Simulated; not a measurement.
# SnO2: a jump of Se

Aim: the barrier when Se trades places with a neighbouring O vacancy in SnO2, in a supercell of 12 host sites. The ends are relaxed and joined by a climbing-image nudged elastic band.

Program: an electronic-structure code. Level of theory: DFT PBE, scalar-relativistic, plane waves, PAW. These are calculated values, not measurements.

1 further run of the same task is left out (set aside as unsound or not needed).

## (1) The structure to begin with

It takes space group P4_2/mnm (No. 136, tetragonal). The conventional cell has a = 4.827 Å, b = 4.827 Å, c = 3.238 Å, α = 90.00°, β = 90.00°, γ = 90.00°. Around Sn (site symmetry mmm) lie 6 O at 2.09 Å. O (site symmetry m2m) is surrounded by 3 Sn at 2.09 Å.

Structure file:

```
CELL_PARAMETERS angstrom
4.82719 0.00000 0.00000
0.00000 4.82719 0.00000
0.00000 0.00000 3.23815
ATOMIC_POSITIONS crystal
Sn 0.50000 0.50000 0.50000
Sn 0.00000 0.00000 0.00000
O 0.19342 0.80658 0.50000
O 0.80658 0.19342 0.50000
O 0.30658 0.30658 0.00000
O 0.69342 0.69342 0.00000
```

It goes back to an entry of the Materials Project.

This cell was relaxed beforehand with the same method: volume 12.58 Å³/atom, gap on the mesh 0.68 eV.

## (2) The defect cell, relaxed

The supercell's rows are 0 1 -1; 0 -1 -1; -1 0 1 in vectors of the relaxed cell. Atom 5 is the Se that will move.

File input.yaml:

```yaml
crystal:
  lattice:
    - [0.0, 4.8271903452, -3.2381522545]
    - [0.0, -4.8271903452, -3.2381522545]
    - [-4.8271903452, 0.0, 3.2381522545]
  atoms:
    - { symbol: Sn, position: [0.25, 0.75, 0.5] }
    - { symbol: Sn, position: [0.75, 0.25, 0.5] }
    - { symbol: Sn, position: [0.0, 0.0, 0.0] }
    - { symbol: Sn, position: [0.5, 0.5, 0.0] }
    - { symbol: Se, position: [0.5565765234, 0.75, 0.8065765234] }
    - { symbol: O, position: [0.0565765234, 0.25, 0.8065765234] }
    - { symbol: O, position: [0.4434234766, 0.25, 0.1934234766] }
    - { symbol: O, position: [0.5, 0.1934234766, 0.6934234766] }
    - { symbol: O, position: [0.0, 0.6934234766, 0.6934234766] }
    - { symbol: O, position: [0.5, 0.8065765234, 0.3065765234] }
    - { symbol: O, position: [0.0, 0.3065765234, 0.3065765234] }
basis:
  ecutwfc: 420
  xc_grid: 2
kpoints:
  mp_grid: { grid: [3, 3, 3], shift: [0.0, 0.0, 0.0] }
hamiltonian:
  xc: pbe
scf:
  occupations: { method: gaussian, width: 0.02 }
output:
  forces: true
  stress: false
  eigenvalues: true
  write_density: true
  write_potential: true
  elf: true
  volumetric_format: npy
relax:
  adjacent_minimum: "off"
  f_tol: 0.02
  max_steps: 60
```

The run is started by

```
$ dft run input.yaml --threads 4 --pin off --max-ram 10240MiB --backend cpu --events-out ev --progress --plain --runs-dir out
```

What it wrote, shortened:

```text
Warning: RAYON_NUM_THREADS=4 ignored (pool sized by the plan → 4); use --threads N
[...]
Pseudopotentials: kind: paw
Pseudopotential: Sn, paw, valence charge 14, recommended cutoff 420 eV (normal), Sn.paw
Pseudopotential: Se, paw, valence charge 16, recommended cutoff 420 eV (normal), Se.paw
Pseudopotential: O, paw, valence charge 6, recommended cutoff 420 eV (normal), O.paw
Functional definition: PBE
[...]
Crystal: 11 atoms, lattice volume = 150.909 Å³
Basis set: ecut = 420 eV, 2975 PW (Γ), exchange–correlation on 80×80×80 points (8 copies of the dense FFT grid, shifted against one another)
Bands: 65, of which v1, the nominal top of the filled ones, is band 54 counted from 1 (53 counted from 0)
Symmetry: 4 space group operations
[...]
relax step   1: F+E_penalty+E_count = -32960.84653418 eV  Δ(F+E_penalty+E_count) = +0.000e0 eV  max|allowed force component| = 9.022e0 eV/Å  Δτ_max = 0.0000 Å  (6 SCF iters, dr2 threshold 1.00e-5 eV, accepted)
[...]
relax step   4: F+E_penalty+E_count = -32966.59206424 eV  Δ(F+E_penalty+E_count) = -5.672e-1 eV  max|allowed force component| = 6.905e-1 eV/Å  Δτ_max = 0.2000 Å  (6 SCF iters, dr2 threshold 1.00e-4 eV, accepted)
[...]
relax step   5: F+E_penalty+E_count = -32966.66957364 eV  Δ(F+E_penalty+E_count) = -7.751e-2 eV  max|allowed force component| = 1.390e-1 eV/Å  Δτ_max = 0.0684 Å  (6 SCF iters, dr2 threshold 3.03e-5 eV, accepted)
[...]
SCF iter   2: F=—  HF=-32966.673940 eV  |F-HF|=—  |Δ(HF+E_count)|=   6.91e-4  Δρ=1.03e-3  dr2=4.81e-4  ethr=2.38e-6  ⟨swp⟩=2.0  Hψ=729  notcnv=0  defer=31
```

## (3) More of the same log: Se on a O site beside a O vacancy, charge +0, atoms relaxed

The log, continued:

```text
SCF iter   3: F=—  HF=-32966.673855 eV  |F-HF|=—  |Δ(HF+E_count)|=   8.48e-5  Δρ=1.85e-4  dr2=3.25e-5  ethr=4.46e-7  ⟨swp⟩=2.5  Hψ=793  notcnv=0  defer=31
SCF iter   4: F=—  HF=-32966.673860 eV  |F-HF|=—  |Δ(HF+E_count)|=   5.26e-6  Δρ=1.08e-4  dr2=1.56e-5  ethr=3.01e-8  ⟨swp⟩=2.1  Hψ=712  notcnv=0  defer=31
SCF iter   5: F=—  HF=-32966.673858 eV  |F-HF|=—  |Δ(HF+E_count)|=   2.63e-6  Δρ=2.99e-5  dr2=1.22e-6  ethr=1.44e-8  ⟨swp⟩=2.0  Hψ=707  notcnv=0  defer=31
SCF iter   6: F=-32966.673858 eV  HF=-32966.673858 eV  |F-HF|=6.95e-8  |Δ(HF+E_count)|=   2.25e-8  Δρ=1.26e-5  dr2=1.90e-7  ethr=1.12e-9  ⟨swp⟩=17.0  Hψ=4125  notcnv=0
SCF 6 converged in 6 iterations: F = -32966.673858 eV  dr2 = 1.90e-7
relax step   6: F+E_penalty+E_count = -32966.67385762 eV  Δ(F+E_penalty+E_count) = -4.284e-3 eV  max|allowed force component| = 3.841e-2 eV/Å  Δτ_max = 0.0143 Å  (6 SCF iters, dr2 threshold 1.21e-6 eV, accepted)
[... 8 lines left out ...]
relax step   7: F+E_penalty+E_count = -32966.67393366 eV  Δ(F+E_penalty+E_count) = -7.604e-5 eV  max|allowed force component| = 2.119e-2 eV/Å  Δτ_max = 0.0047 Å  (6 SCF iters, accepted)
[... 6 lines left out ...]
relax step   8: F+E_penalty+E_count = -32966.67407272 eV  Δ(F+E_penalty+E_count) = -1.391e-4 eV  max|allowed force component| = 3.088e-3 eV/Å  Δτ_max = 0.0022 Å  (4 SCF iters, accepted)
SCF converged after 4 iterations
Free energy (F): -32966.674073 eV
Harris-Foulkes:  -32966.674073 eV  (|F-HF|=3.67e-8)
Internal energy: -32966.673895 eV  (E = F + TS)
E sigma→0 (E₀):  -32966.673984 eV
Entropy (-TS):   -0.000178 eV (-0.016 meV/atom)
Fermi energy:    11.899096 eV
--- Per-component energies (eV) ---
  E_band       = -549.150594
  E_kinetic    = 1936.617570
  E_local      = -7281.505643  (includes V_loc(G=0)·N_el)
  E_nonlocal   = -427.369515
  E_hartree    = 3866.506155
  E_xc         = -2073.268390
  E_vxc        = -1045.348888  (∫ρ·V_xc dr)
  E_paw        = -19436.930958  (= ΣΔE_a)
  E_vpaw       = -1464.569601  (= ΣTr[D̂ρ^β])
  E_aug_tail   = 0.014116  (compensation charges beyond the density's cutoff)
  E_ewald      = -9550.737230
  E_smearing   = -0.000178  (= −TS)
  E_closure    = 0.000000  (closes the sum)
  Σ components = -32966.674073   (vs F -32966.674073, Δ=0.00e0)
--- Forces (eV/Å), atoms counted from 1 ---
  atom   1  Sn    -0.00016911     0.00016911     0.00000000
  atom   2  Sn     0.00075367    -0.00075367     0.00000000
  atom   3  Sn    -0.00110354     0.00110354     0.00308831
  atom   4  Sn    -0.00110354     0.00110354    -0.00308831
  atom   5  Se     0.00023407    -0.00023407     0.00000000
  atom   6  O      0.00114330    -0.00114330     0.00000000
  atom   7  O     -0.00022484     0.00022484     0.00000000
  atom   8  O     -0.00017019    -0.00042846     0.00038181
  atom   9  O     -0.00017019    -0.00042846    -0.00038181
  atom  10  O      0.00042846     0.00017019     0.00038181
  atom  11  O      0.00042846     0.00017019    -0.00038181
  max |Σ_I F_I| component: 4.65e-5 eV/Å
--- Band table (eV; the first three rows and the last of 8) ---
  k-point 0: bands = ["-35.6706", "-35.6638", "-35.4565", "-35.4522", "-35.3947", "-11.2449", "-11.0889", "-10.7698", "-10.6124", "-10.5665", "-10.5154", "-10.4129", "-10.3698", "-10.3317", "-10.3185", "-10.3047", "-10.3044", "-10.2412", "-10.2059", "-10.2011", "-10.1901", "-10.1894", "-10.1850", "-10.1817", "-10.0968", "-8.7257", "-6.8930", "-6.7772", "-6.7387", "-6.2353", "-5.8456", "-1.4740", "1.7037", "2.1905", "2.8571", "4.8973", "5.1562", "5.3537", "5.9647", "6.3168", "6.5497", "6.7192", "7.4522", "7.5583", "7.5845", "8.4829", "8.7028", "8.7453", "8.8161", "9.0883", "9.2346", "10.1115", "10.2716", "11.8734", "12.5305", "13.0906", "14.6693", "15.6021", "15.6880", "16.2090", "16.4116", "16.6838", "17.4920", "18.0079", "19.5725"]
[... 3 lines left out ...]
--- Relaxed structure (8 steps of the walk, 8 accepted, 0 SCFs on fresh bases) ---
  F+E_penalty+E_count = -32966.67407272 eV   max|allowed force component| = 3.088e-3 eV/Å
  atoms:
    - { symbol: Sn, position: [0.15295702708353343, 0.75, 0.4029570270835334] }
    - { symbol: Sn, position: [0.7724204260808666, 0.25, 0.5224204260808666] }
    - { symbol: Sn, position: [0.0388343486819578, 0.01328260717387248, 0.02555174150808532] }
    - { symbol: Sn, position: [0.5122691343342128, 0.48671739282612747, 0.02555174150808532] }
    - { symbol: Se, position: [0.5293325167920004, 0.75, 0.7793325167920004] }
    - { symbol: O, position: [0.07472469793476919, 0.2500000000000001, 0.8247246979347691] }
    - { symbol: O, position: [0.4659672043597136, 0.24999999999999994, 0.2159672043597137] }
    - { symbol: O, position: [0.502576209433549, 0.19122824827618878, 0.6936876229091131] }
    - { symbol: O, position: [0.002459374632924208, 0.691111413475564, 0.6936876229091131] }
    - { symbol: O, position: [0.502576209433549, 0.8088885865244361, 0.3113479611573602] }
    - { symbol: O, position: [0.002459374632924152, 0.30877175172381127, 0.3113479611573602] }
```

It took 30 s on 4 threads of Arm Neoverse V1, shared host; peak memory 0.55 GiB.

Step by step:

| step | energy from step 1 (eV/cell) | largest force component (eV/Å) |
| --- | --- | --- |
| 1 | 0.0000 | 9.0217 |
| 2 | -3.7975 | 5.0415 |
| 3 | -5.1783 | 2.7413 |
| 4 | -5.7455 | 0.6905 |
| 5 | -5.8230 | 0.1390 |
| 6 | -5.8273 | 0.0384 |
| 7 | -5.8274 | 0.0212 |
| 8 | -5.8275 | 0.0031 |

Step 1 is the start.

The atom that moved most is Sn1, by 0.66 Å.

The maps below use the cell's axes, with the origin moved to put the defect at the centre.

Density in a lattice plane of the grid's cell (edges 5.81 and 5.81 Å, at 0.479 of the third edge), which holds Sn and Se and O.

Values in e/Å³, 12 rows by 12 columns:
```
 4.59  1.71  0.57  0.86  0.69  0.73  1.16  0.61  0.16  0.09  0.33  2.39
 0.78  0.69  3.12  7.04  2.41  0.43  0.20  0.11  0.06  0.06  0.19  0.63
 0.23  1.44 10.23 12.55  2.19  0.38  0.24  0.20  0.12  0.06  0.07  0.13
 0.25  1.26  4.61  3.04  0.73  0.61  0.75  0.65  0.29  0.09  0.05  0.09
 0.77  0.61  0.61  0.50  0.69  2.76  9.86  2.53  0.45  0.12  0.15  0.49
 3.30  0.70  0.20  0.32  1.01 16.61 31.56  2.80  0.36  0.18  0.78  3.79
 3.66  0.46  0.12  0.29  0.99  5.46  3.99  0.68  0.20  0.33  2.49  6.89
 0.75  0.15  0.07  0.18  0.46  0.64  0.45  0.21  0.13  0.33  1.42  2.30
 0.17  0.07  0.05  0.08  0.14  0.17  0.18  0.24  0.21  0.21  0.37  0.38
 0.20  0.19  0.11  0.05  0.05  0.16  0.69  1.46  0.74  0.26  0.20  0.19
 1.31  1.22  0.32  0.09  0.10  0.66  4.50  5.81  1.41  0.29  0.20  0.45
 5.86  3.39  0.50  0.16  0.24  1.24  5.19  4.27  0.68  0.17  0.26  1.76
```
Columns run along the first of these edges and rows up along the second, over one cell in 12 and 12 even steps from the bottom left corner. Atoms in the plane (fractional): Sn at (0.22, 0.76), Se at (0.48, 0.51), O at (0.92, 0.43), O at (0.54, 0.04).

ELF in the same plane.

Ten even steps from '0' (0.00) to '9' (0.87):
```
678842122478999852015898
898422222246776410026999
874211011222321000025899
532100001221111110003566
122000002334455542000122
122100013467889985200000
222111234788999997300012
532222357887789996201356
874212478853368984115899
896312688741258872149988
897213699864578741379855
995103799998887411489757
973103799999864201478889
631002689986421001257888
210000245431122211123443
001100000002477752111111
355531000137999875211112
899863000379977886311136
999974101589745896211379
779973112688778984112798
```
Columns run along the first of these edges and rows up along the second, over one cell in 24 and 20 even steps from the bottom left corner. Atoms in the plane (fractional): Sn at (0.22, 0.76), Se at (0.48, 0.51), O at (0.92, 0.43), O at (0.54, 0.04).

Both are smooth fields of the valence electrons: close to the nuclei they are not physical.

Outside the cores ELF peaks at 0.88 beside Se, off the lines to its neighbours, 0.9 Å from Se; 0.86 beside O, off the lines to its neighbours, 0.6 Å from O; 0.82 in the shell around O, 0.6 Å from O.

## (4) Variant: dispersion d3bjatm, mixing.algorithm broyden, mixing.beta 0.2

File input.yaml:

```yaml
crystal:
  lattice:
    - [0.0, 4.8271903452, -3.2381522545]
    - [0.0, -4.8271903452, -3.2381522545]
    - [-4.8271903452, 0.0, 3.2381522545]
  atoms:
    - { symbol: Sn, position: [0.1529570271, 0.75, 0.4029570271] }
    - { symbol: Sn, position: [0.7724204261, 0.25, 0.5224204261] }
    - { symbol: Sn, position: [0.0388343487, 0.0132826072, 0.0255517415] }
    - { symbol: Sn, position: [0.5122691343, 0.4867173928, 0.0255517415] }
    - { symbol: Se, position: [0.5293325168, 0.75, 0.7793325168] }
    - { symbol: O, position: [0.0747246979, 0.25, 0.8247246979] }
    - { symbol: O, position: [0.4659672044, 0.25, 0.2159672044] }
    - { symbol: O, position: [0.5025762094, 0.1912282483, 0.6936876229] }
    - { symbol: O, position: [0.0024593746, 0.6911114135, 0.6936876229] }
    - { symbol: O, position: [0.5025762094, 0.8088885865, 0.3113479612] }
    - { symbol: O, position: [0.0024593746, 0.3087717517, 0.3113479612] }
basis:
  ecutwfc: 420
  xc_grid: 2
kpoints:
  mp_grid: { grid: [3, 3, 3], shift: [0.0, 0.0, 0.0] }
hamiltonian:
  xc: pbe
  dispersion: d3bjatm
scf:
  occupations: { method: gaussian, width: 0.02 }
  mixing: { algorithm: broyden, beta: 0.2 }
output:
  forces: true
  eigenvalues: true
```

The run is started by

```
$ dft run input.yaml --threads 4 --pin off --max-ram 10240MiB --backend cpu --events-out ev --progress --plain --runs-dir out
```

What it wrote, shortened:

```text
Warning: RAYON_NUM_THREADS=4 ignored (pool sized by the plan → 4); use --threads N
[...]
Pseudopotentials: kind: paw
Pseudopotential: Sn, paw, valence charge 14, recommended cutoff 420 eV (normal), Sn.paw
Pseudopotential: Se, paw, valence charge 16, recommended cutoff 420 eV (normal), Se.paw
Pseudopotential: O, paw, valence charge 6, recommended cutoff 420 eV (normal), O.paw
Functional definition: PBE
[...]
Crystal: 11 atoms, lattice volume = 150.909 Å³
[...]
  atom   1  Sn     0.00583460    -0.00583460     0.00000000
  atom   2  Sn    -0.00040454     0.00040454     0.00000000
  atom   3  Sn    -0.00282342     0.00282342     0.00023999
  atom   4  Sn    -0.00282342     0.00282342    -0.00023999
  atom   5  Se    -0.00108058     0.00108058     0.00000000
  atom   6  O      0.00535065    -0.00535065     0.00000000
  atom   7  O     -0.00047051     0.00047051     0.00000000
  atom   8  O     -0.00445855    -0.00266855    -0.00050823
[...]
--- Band table (eV; the first three rows and the last of 8) ---
[...]
```

Run time: 3.5 s. Hardware: 4 threads of Arm Neoverse V1, shared host; peak memory 0.51 GiB.

| run | ending | energy change | gap (eV) | force (eV/Å) | cycles | time |
| --- | --- | --- | --- | --- | --- | --- |
| step 2 | converged | 0 | 0.06 | 0.00 | - | 30 s |
| variant | converged | -247.1 meV/atom (offset of the dispersion model) | 0.06 | 0.01 | 11 | 3.5 s |

Changing the dispersion term and mixing moves the energy by -247.1 meV/atom. The dispersion term adds attraction between atoms.

[end of part 1 of 3]
